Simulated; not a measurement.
# B9N9 wurtzite hole sphere (B9N9H24): a spread of methods and bases

How do the results and run time of B9N9 wurtzite hole sphere (B9N9H24) respond when the settings are drawn wide?

The runs use an electronic-structure code, Gaussian basis; the settings change from run to run.

**1. The molecule**

The structure was relaxed beforehand with PBE-D4/def2-SVP.

42 atoms, charge 0, spin multiplicity 1.

Atoms are counted from 1 here; the program's logs count them from 0.

Bond lengths: B1–N2 1.615 Å, B1–N3 1.585 Å, B1–H19 1.230 Å, B1–H20 1.230 Å, N2–B5 1.586 Å, N2–H21 1.028 Å, N2–H22 1.028 Å, N3–B4 1.572 Å, N3–B11 1.572 Å, N3–H23 1.029 Å, B4–N6 1.613 Å, B4–N7 1.572 Å, B4–H24 1.227 Å, B5–N6 1.570 Å, B5–N12 1.570 Å, B5–H25 1.229 Å, N6–B9 1.570 Å, N6–H26 1.027 Å and more. Angles: N2–B1–N3 104.4°, N2–B1–H19 108.8°, N2–B1–H20 108.8°, N3–B1–H19 110.7°, N3–B1–H20 110.7°, H19–B1–H20 113.1°, B1–N2–B5 113.8°, B1–N2–H21 110.2°, B1–N2–H22 110.2°, B5–N2–H21 109.0°, B5–N2–H22 109.0°, H21–N2–H22 104.2°, B1–N3–B4 111.4°, B1–N3–B11 111.4°, B1–N3–H23 104.1°, B4–N3–B11 112.3°, B4–N3–H23 108.6°, B11–N3–H23 108.6° and more.

**2. r2SCANh/def2-SVP**

Set apart from the defaults: charge -1, multiplicity 2, a point charge of 1.00 e beside it, D3(BJ) dispersion.

Input file in.yaml:

```yaml
crystal:
  periodic: [false, false, false]
  atoms:
    - {symbol: B, position_ang: [-0.001142, -3.012540, -0.839921]}
    - {symbol: N, position_ang: [-0.002242, -2.951377, 0.773939]}
    - {symbol: N, position_ang: [-0.000681, -1.493519, -1.292344]}
    - {symbol: B, position_ang: [-1.305893, -0.753874, -0.822643]}
    - {symbol: B, position_ang: [-0.000971, -1.477244, 1.358549]}
    - {symbol: N, position_ang: [-1.254740, -0.722539, 0.789301]}
    - {symbol: N, position_ang: [-1.292139, 0.745538, -1.294456]}
    - {symbol: B, position_ang: [-2.607774, 1.506063, -0.844139]}
    - {symbol: B, position_ang: [-1.279943, 0.741429, 1.356450]}
    - {symbol: N, position_ang: [-2.555451, 1.478840, 0.769815]}
    - {symbol: B, position_ang: [1.305154, -0.755089, -0.822726]}
    - {symbol: N, position_ang: [1.253833, -0.724191, 0.789238]}
    - {symbol: N, position_ang: [1.292733, 0.744422, -1.294512]}
    - {symbol: B, position_ang: [0.000686, 1.506697, -0.824780]}
    - {symbol: B, position_ang: [1.280997, 0.739709, 1.356382]}
    - {symbol: N, position_ang: [0.000962, 1.448976, 0.787165]}
    - {symbol: B, position_ang: [2.608940, 1.503999, -0.844247]}
    - {symbol: N, position_ang: [2.557675, 1.475059, 0.769701]}
    - {symbol: H, position_ang: [-1.027030, -3.577851, -1.215941]}
    - {symbol: H, position_ang: [1.025316, -3.577900, -1.214315]}
    - {symbol: H, position_ang: [-0.814465, -3.459078, 1.147301]}
    - {symbol: H, position_ang: [0.808064, -3.461247, 1.148484]}
    - {symbol: H, position_ang: [-0.000816, -1.537228, -2.319948]}
    - {symbol: H, position_ang: [-2.312144, -1.334851, -1.217922]}
    - {symbol: H, position_ang: [-0.000884, -1.518365, 2.586866]}
    - {symbol: H, position_ang: [-2.088894, -1.203073, 1.147254]}
    - {symbol: H, position_ang: [-1.328921, 0.765971, -2.322128]}
    - {symbol: H, position_ang: [-3.610284, 0.899096, -1.218234]}
    - {symbol: H, position_ang: [-2.584218, 2.676567, -1.221927]}
    - {symbol: H, position_ang: [-1.316372, 0.763675, 2.584716]}
    - {symbol: H, position_ang: [-3.402465, 1.032488, 1.144224]}
    - {symbol: H, position_ang: [-2.589350, 2.436610, 1.141833]}
    - {symbol: H, position_ang: [2.310994, -1.336729, -1.218066]}
    - {symbol: H, position_ang: [2.087308, -1.205938, 1.147143]}
    - {symbol: H, position_ang: [1.329587, 0.764643, -2.322185]}
    - {symbol: H, position_ang: [0.001057, 2.667972, -1.221927]}
    - {symbol: H, position_ang: [1.317449, 0.761986, 2.584646]}
    - {symbol: H, position_ang: [0.001655, 2.412072, 1.143981]}
    - {symbol: H, position_ang: [3.611027, 0.897238, -1.219795]}
    - {symbol: H, position_ang: [2.585398, 2.674964, -1.220629]}
    - {symbol: H, position_ang: [3.403873, 1.026274, 1.143070]}
    - {symbol: H, position_ang: [2.594106, 2.432327, 1.142744]}
basis:
  gaussian: {orbitals: def2-SVP, point_charges: [{charge: 1.00, position_ang: [7.293, -0.987, 0.589]}]}
total_charge: -1
magnetization: {spin_polarized: true, initial_magnetization: 1}
hamiltonian: {xc: {name: r2SCANh}, dispersion: d3bj}
scf: {omitted_lower_state_checks: [starts]}
output: {forces: true}
```

Launch:

```
> dft run in.yaml --threads 2 --pin off --events-out ev --progress --plain --max-ram 32768MiB --backend cuda --devices 0, --max-vram 18GiB
```

Log:

```text
Warning: the engine holds no damping parameters fitted to this dispersion correction and functional, so the run takes those fitted to r2scanh beside the three-body term, which d3bj leaves out (hamiltonian.dispersion, under Limitations)
Functional definition: r2SCANh
  name "r2SCANh"
  cite "Bursch, Neugebauer, Ehlert & Grimme, J. Chem. Phys. 156, 134105 (2022) doi:10.1063/5.0086040"
  cite "Furness, Kaplan, Ning, Perdew & Sun, J. Phys. Chem. Lett. 11, 8208 (2020) doi:10.1021/acs.jpclett.0c02405"
  cite "Furness, Kaplan, Ning, Perdew & Sun, J. Phys. Chem. Lett. 11, 9248 (2020) doi:10.1021/acs.jpclett.0c03077"
  parent r2scan
  parameter a = 0.1
  parameter k0 = 0.174
  parameter k1 = 0.065
  parameter a1 = 4.9479
  exchange = (1 - a)*r2scan_x(k0 = k0, k1 = k1, a1 = a1) + a*exact_x
  correlation = r2scan_c
these checks for a lower state are left out or cut short: starts
3808 factors; integrals over basis functions are off by at most 1.4e-3 eV
mean field evaluation 1: about -19861.9901 eV, gradient 6.4e1 eV
mean field evaluation 2: about -19841.2518 eV, gradient 9.4e1 eV
mean field evaluation 4: about -19879.6231 eV, gradient 6.8e0 eV
mean field evaluation 8: about -19880.2608 eV, gradient 5.5e-1 eV
mean field evaluation 16: about -19880.2634 eV, gradient 4.1e-3 eV
mean field -19880.26342918 eV, -730.5862056959 hartree, gradient 2.4e-5 eV, S^2 0.751560; 0 other end points of the search recorded, 0 dependent functions left out
the calculation of the forces begins
reference -19880.26344777 eV, -730.5862063791 hartree; 67, 66 occupied and 305, 306 virtual orbitals, 3808 factors
Total energy: -19880.88689937 eV, -730.6091178029 hartree
Atom 0 at    -0.001142    -3.012540    -0.839921 Å, force    -0.029158     0.104772     0.166588 eV/Å
Atom 1 at    -0.002242    -2.951377     0.773939 Å, force    -0.232521    -0.174128    -0.090104 eV/Å
Atom 2 at    -0.000681    -1.493519    -1.292344 Å, force    -0.052422    -0.076648    -0.294019 eV/Å
Atom 3 at    -1.305893    -0.753874    -0.822643 Å, force     0.056649    -0.008648     0.173158 eV/Å
Atom 4 at    -0.000971    -1.477244     1.358549 Å, force     0.392573     0.252770    -0.168004 eV/Å
Atom 5 at    -1.254740    -0.722539     0.789301 Å, force    -0.106507     0.036722    -0.080816 eV/Å
Atom 6 at    -1.292139     0.745538    -1.294456 Å, force    -0.091055    -0.004623    -0.242229 eV/Å
Atom 7 at    -2.607774     1.506063    -0.844139 Å, force     0.061929    -0.026454     0.024216 eV/Å
Atom 8 at    -1.279943     0.741429     1.356450 Å, force     0.272847    -0.022748    -0.060421 eV/Å
Atom 9 at    -2.555451     1.478840     0.769815 Å, force    -0.256615     0.125949     0.094100 eV/Å
Atom 10 at     1.305154    -0.755089    -0.822726 Å, force    -0.085553     0.154997     0.638715 eV/Å
Atom 11 at     1.253833    -0.724191     0.789238 Å, force    -1.230702     0.321917    -0.621313 eV/Å
Atom 12 at     1.292733     0.744422    -1.294512 Å, force    -0.006326    -0.013671    -0.414364 eV/Å
Atom 13 at     0.000686     1.506697    -0.824780 Å, force     0.134423     0.017196     0.267916 eV/Å
Atom 14 at     1.280997     0.739709     1.356382 Å, force     0.472612    -0.077995    -0.204738 eV/Å
Atom 15 at     0.000962     1.448976     0.787165 Å, force    -0.390443    -0.081139    -0.132456 eV/Å
Atom 16 at     2.608940     1.503999    -0.844247 Å, force    -0.303117     0.158980     0.665212 eV/Å
Atom 17 at     2.557675     1.475059     0.769701 Å, force    -1.236592     0.602095    -0.917966 eV/Å
Atom 18 at    -1.027030    -3.577851    -1.215941 Å, force     0.118967     0.049651     0.018572 eV/Å
Atom 19 at     1.025316    -3.577900    -1.214315 Å, force    -0.084368     0.043870     0.014981 eV/Å
Atom 20 at    -0.814465    -3.459078     1.147301 Å, force     0.133040     0.168118    -0.100169 eV/Å
Atom 21 at     0.808064    -3.461247     1.148484 Å, force     0.075824     0.219139     0.018548 eV/Å
Atom 22 at    -0.000816    -1.537228    -2.319948 Å, force    -0.020392     0.063018     0.296564 eV/Å
Atom 23 at    -2.312144    -1.334851    -1.217922 Å, force     0.098862     0.062198     0.031660 eV/Å
Atom 24 at    -0.000884    -1.518365     2.586866 Å, force    -0.039121    -0.030798    -0.133948 eV/Å
Atom 25 at    -2.088894    -1.203073     1.147254 Å, force     0.028578     0.021452    -0.039238 eV/Å
Atom 26 at    -1.328921     0.765971    -2.322128 Å, force     0.050518    -0.028008     0.337904 eV/Å
Atom 27 at    -3.610284     0.899096    -1.218234 Å, force     0.118647     0.074691     0.040932 eV/Å
Atom 28 at    -2.584218     2.676567    -1.221927 Å, force    -0.006807    -0.149144     0.039529 eV/Å
Atom 29 at    -1.316372     0.763675     2.584716 Å, force    -0.037078     0.003751    -0.153928 eV/Å
Atom 30 at    -3.402465     1.032488     1.144224 Å, force     0.270721     0.081896    -0.114233 eV/Å
Atom 31 at    -2.589350     2.436610     1.141833 Å, force     0.082351    -0.309061    -0.115320 eV/Å
Atom 32 at     2.310994    -1.336729    -1.218066 Å, force    -0.006455     0.002267    -0.016372 eV/Å
Atom 33 at     2.087308    -1.205938     1.147143 Å, force     1.102031    -0.263735     0.432361 eV/Å
Atom 34 at     1.329587     0.764643    -2.322185 Å, force    -0.101961    -0.032051     0.248584 eV/Å
Atom 35 at     0.001057     2.667972    -1.221927 Å, force    -0.015318    -0.132088     0.019029 eV/Å
Atom 36 at     1.317449     0.761986     2.584646 Å, force    -0.054151     0.002833    -0.133001 eV/Å
Atom 37 at     0.001655     2.412072     1.143981 Å, force     0.096607    -0.035400    -0.032677 eV/Å
Atom 38 at     3.611027     0.897238    -1.219795 Å, force     0.132546    -0.086976    -0.047400 eV/Å
Atom 39 at     2.585398     2.674964    -1.220629 Å, force     0.035197    -0.104951    -0.076036 eV/Å
Atom 40 at     3.403873     1.026274     1.143070 Å, force     1.253324    -1.143632     0.679186 eV/Å
Atom 41 at     2.594106     2.432327     1.142744 Å, force    -0.106233     0.084062     0.024249 eV/Å
Dipole moment:    -2.128615    -0.005930     0.258057 e Å
Checks for a lower state left out: starts
```

Run time: 13 s. Hardware: 1 × H100 (card shared with other runs) with 2 threads of AMD EPYC 7R13, shared host; peak host memory 1.4 GiB.

Largest force 1.828 eV/Å, ⟨S²⟩ 0.752.

**3. wPBEh/def2-TZVP**

Set apart from the defaults: atoms shaken by 0.15 Å, density fitting with def2-universal-jkfit.

Input file in.yaml:

```yaml
crystal:
  periodic: [false, false, false]
  atoms:
    - {symbol: B, position_ang: [-0.151295, -3.154050, -0.677841]}
    - {symbol: N, position_ang: [-0.102603, -3.222599, 0.757912]}
    - {symbol: N, position_ang: [-0.181819, -1.474269, -1.258587]}
    - {symbol: B, position_ang: [-1.500544, -0.783004, -0.813146]}
    - {symbol: B, position_ang: [-0.052160, -1.541319, 1.352456]}
    - {symbol: N, position_ang: [-1.218675, -0.729944, 0.776887]}
    - {symbol: N, position_ang: [-1.207710, 0.791971, -1.353492]}
    - {symbol: B, position_ang: [-2.637706, 1.322998, -0.855451]}
    - {symbol: B, position_ang: [-1.277822, 0.715140, 1.468927]}
    - {symbol: N, position_ang: [-2.776109, 1.558608, 0.823146]}
    - {symbol: B, position_ang: [1.204674, -0.696056, -0.478961]}
    - {symbol: N, position_ang: [1.134318, -0.671935, 0.685935]}
    - {symbol: N, position_ang: [1.280983, 0.657451, -1.168750]}
    - {symbol: B, position_ang: [-0.251756, 1.437146, -0.885752]}
    - {symbol: B, position_ang: [1.439735, 0.585312, 1.081011]}
    - {symbol: N, position_ang: [0.036127, 1.531141, 0.749212]}
    - {symbol: B, position_ang: [2.659692, 1.483155, -0.608152]}
    - {symbol: N, position_ang: [2.794371, 1.398325, 0.570435]}
    - {symbol: H, position_ang: [-0.907569, -3.720906, -1.241657]}
    - {symbol: H, position_ang: [1.112481, -3.597476, -1.114232]}
    - {symbol: H, position_ang: [-0.780224, -3.614895, 1.130042]}
    - {symbol: H, position_ang: [0.563537, -3.572791, 1.279560]}
    - {symbol: H, position_ang: [-0.124038, -1.455767, -2.093452]}
    - {symbol: H, position_ang: [-2.155611, -1.323106, -1.333141]}
    - {symbol: H, position_ang: [-0.068322, -1.462934, 2.747332]}
    - {symbol: H, position_ang: [-2.192287, -1.390492, 1.204345]}
    - {symbol: H, position_ang: [-1.452505, 0.885040, -2.548867]}
    - {symbol: H, position_ang: [-3.707618, 0.981187, -1.235743]}
    - {symbol: H, position_ang: [-2.609285, 2.620920, -1.022295]}
    - {symbol: H, position_ang: [-1.484291, 0.984303, 2.762143]}
    - {symbol: H, position_ang: [-3.573917, 1.025197, 1.167769]}
    - {symbol: H, position_ang: [-2.604153, 2.505583, 1.049147]}
    - {symbol: H, position_ang: [2.148923, -1.467547, -1.211798]}
    - {symbol: H, position_ang: [2.073330, -1.063701, 1.163849]}
    - {symbol: H, position_ang: [1.118151, 0.973695, -2.004121]}
    - {symbol: H, position_ang: [0.064608, 2.732182, -0.995038]}
    - {symbol: H, position_ang: [1.256426, 0.983529, 2.607604]}
    - {symbol: H, position_ang: [0.168522, 2.307524, 0.977412]}
    - {symbol: H, position_ang: [3.775129, 0.977196, -1.322664]}
    - {symbol: H, position_ang: [2.518055, 2.757671, -1.352068]}
    - {symbol: H, position_ang: [3.455142, 0.922574, 1.032443]}
    - {symbol: H, position_ang: [2.428768, 2.526239, 1.238321]}
basis:
  gaussian: {orbitals: def2-TZVP, fitting: {mean_field: def2-universal-jkfit}}
hamiltonian: {xc: {name: wPBEh}}
scf: {omitted_lower_state_checks: [starts]}
output: {forces: true}
```

Launched as before.

Log:

```text
Functional definition: wPBEh
  name "wPBEh"
  cite "Heyd, Scuseria & Ernzerhof, J. Chem. Phys. 118, 8207 (2003) doi:10.1063/1.1564060"
  cite "Krukau, Vydrov, Izmaylov & Scuseria, J. Chem. Phys. 125, 224106 (2006) doi:10.1063/1.2404663"
  cite "Heyd & Scuseria, J. Chem. Phys. 120, 7274 (2004) doi:10.1063/1.1668634"
  cite "Ernzerhof & Perdew, J. Chem. Phys. 109, 3313 (1998) doi:10.1063/1.476928"
  cite "Perdew, Burke & Ernzerhof, Phys. Rev. Lett. 77, 3865 (1996) doi:10.1103/PhysRevLett.77.3865"
  parent pbe
  parameter a = 0.25
  parameter omega = 0.11/bohr
  exchange = wpbe_x - a*pbe_x_sr(omega) + a*exact_x_sr(omega)
  correlation = pbe_c
these checks for a lower state are left out or cut short: starts
1800 factors; integrals over basis functions are off by at most 6.1e-1 eV
1800 factors; integrals over basis functions are off by at most 1.8e-7 eV
mean field evaluation 1: about -19815.3829 eV, gradient 1.6e2 eV
mean field evaluation 2: about -19445.5877 eV, gradient 4.0e2 eV
mean field evaluation 4: about -19861.8382 eV, gradient 3.1e1 eV
mean field evaluation 8: about -19863.7352 eV, gradient 3.5e-1 eV
mean field evaluation 16: about -19863.7330 eV, gradient 1.3e-3 eV
mean field -19863.73302040 eV, -729.9787243778 hartree, gradient 4.9e-5 eV, S^2 0.000000; 0 other end points of the search recorded, 0 dependent functions left out
the calculation of the forces begins
reference -19863.73310108 eV, -729.9787273428 hartree; 66, 66 occupied and 636, 636 virtual orbitals, 1800 factors
Total energy: -19863.73310108 eV, -729.9787273428 hartree
Atom 0 at    -0.151295    -3.154050    -0.677841 Å, force     5.615628     2.104449    -4.564630 eV/Å
Atom 1 at    -0.102603    -3.222599     0.757912 Å, force     3.361689     9.460569    -2.340964 eV/Å
Atom 2 at    -0.181819    -1.474269    -1.258587 Å, force    -0.164834    -1.888624    16.756631 eV/Å
Atom 3 at    -1.500544    -0.783004    -0.813146 Å, force     9.537457     3.942617     2.440229 eV/Å
Atom 4 at    -0.052160    -1.541319     1.352456 Å, force    -0.714907     0.197292     1.864563 eV/Å
Atom 5 at    -1.218675    -0.729944     0.776887 Å, force    -6.130087    -2.326673     2.683606 eV/Å
Atom 6 at    -1.207710     0.791971    -1.353492 Å, force   -13.967199    -7.165714    -7.532404 eV/Å
Atom 7 at    -2.637706     1.322998    -0.855451 Å, force    -0.395976     5.265463     1.505082 eV/Å
Atom 8 at    -1.277822     0.715140     1.468927 Å, force    -0.581800     2.868102     0.225771 eV/Å
Atom 9 at    -2.776109     1.558608     0.823146 Å, force     3.279677    -4.624778    -1.589479 eV/Å
Atom 10 at     1.204674    -0.696056    -0.478961 Å, force     1.560885    -3.959530   -30.042751 eV/Å
Atom 11 at     1.134318    -0.671935     0.685935 Å, force     2.555312    -6.877580    23.495196 eV/Å
Atom 12 at     1.280983     0.657451    -1.168750 Å, force     0.578659     0.852165     6.198844 eV/Å
Atom 13 at    -0.251756     1.437146    -0.885752 Å, force    13.641741     9.080490     6.698917 eV/Å
Atom 14 at     1.439735     0.585312     1.081011 Å, force    -3.146953    10.138480     6.784312 eV/Å
Atom 15 at     0.036127     1.531141     0.749212 Å, force    -4.147397   -18.871206    -3.805007 eV/Å
Atom 16 at     2.659692     1.483155    -0.608152 Å, force    -1.163315     2.169243   -24.627881 eV/Å
Atom 17 at     2.794371     1.398325     0.570435 Å, force    -4.606594     3.407512    20.136512 eV/Å
Atom 18 at    -0.907569    -3.720906    -1.241657 Å, force    -2.495035    -1.508963    -0.964903 eV/Å
Atom 19 at     1.112481    -3.597476    -1.114232 Å, force    -2.205512     0.742626     0.611706 eV/Å
Atom 20 at    -0.780224    -3.614895     1.130042 Å, force    -9.052346    -4.173092     4.257326 eV/Å
Atom 21 at     0.563537    -3.572791     1.279560 Å, force     5.358248    -2.378117     2.155984 eV/Å
Atom 22 at    -0.124038    -1.455767    -2.093452 Å, force     1.525774    -0.114757   -13.863546 eV/Å
Atom 23 at    -2.155611    -1.323106    -1.333141 Å, force    -6.843961    -3.453687    -3.130849 eV/Å
Atom 24 at    -0.068322    -1.462934     2.747332 Å, force     0.376452    -0.496409    -2.913768 eV/Å
Atom 25 at    -2.192287    -1.390492     1.204345 Å, force     3.533833     2.866014    -1.332569 eV/Å
Atom 26 at    -1.452505     0.885040    -2.548867 Å, force     1.248934    -0.465121     4.615435 eV/Å
Atom 27 at    -3.707618     0.981187    -1.235743 Å, force     0.175756    -1.070700    -0.466895 eV/Å
Atom 28 at    -2.609285     2.620920    -1.022295 Å, force     0.002361    -1.320082    -0.802099 eV/Å
Atom 29 at    -1.484291     0.984303     2.762143 Å, force     0.800713    -1.214488    -2.016655 eV/Å
Atom 30 at    -3.573917     1.025197     1.167769 Å, force     0.204216     1.130808     0.395045 eV/Å
Atom 31 at    -2.604153     2.505583     1.049147 Å, force    -0.810076     0.746127     0.532960 eV/Å
Atom 32 at     2.148923    -1.467547    -1.211798 Å, force    -1.057429     1.068205     1.945463 eV/Å
Atom 33 at     2.073330    -1.063701     1.163849 Å, force    -2.306221    -0.083256    -1.069469 eV/Å
Atom 34 at     1.118151     0.973695    -2.004121 Å, force     0.205735     0.622073    -6.758389 eV/Å
Atom 35 at     0.064608     2.732182    -0.995038 Å, force    -1.002789    -1.610147    -1.273458 eV/Å
Atom 36 at     1.256426     0.983529     2.607604 Å, force     1.225714    -1.521043    -2.594724 eV/Å
Atom 37 at     0.168522     2.307524     0.977412 Å, force     2.057666    15.316730     4.704144 eV/Å
Atom 38 at     3.775129     0.977196    -1.322664 Å, force    -1.885796     0.468596     1.221183 eV/Å
Atom 39 at     2.518055     2.757671    -1.352068 Å, force     0.311534    -2.177167     1.802788 eV/Å
Atom 40 at     3.455142     0.922574     1.032443 Å, force     3.666932    -1.057795     2.278013 eV/Å
Atom 41 at     2.428768     2.526239     1.238321 Å, force     1.853313    -4.088627    -1.619267 eV/Å
Dipole moment:    -0.530287    -0.460408     1.324507 e Å
Checks for a lower state left out: starts
```

Wall time 15 s (1 × H100 (card shared with other runs) with 2 threads of AMD EPYC 7R13, shared host); peak host memory 1.4 GiB.

Largest force 30.343 eV/Å, dipole 7.20 D.

[end of part 1 of 2]
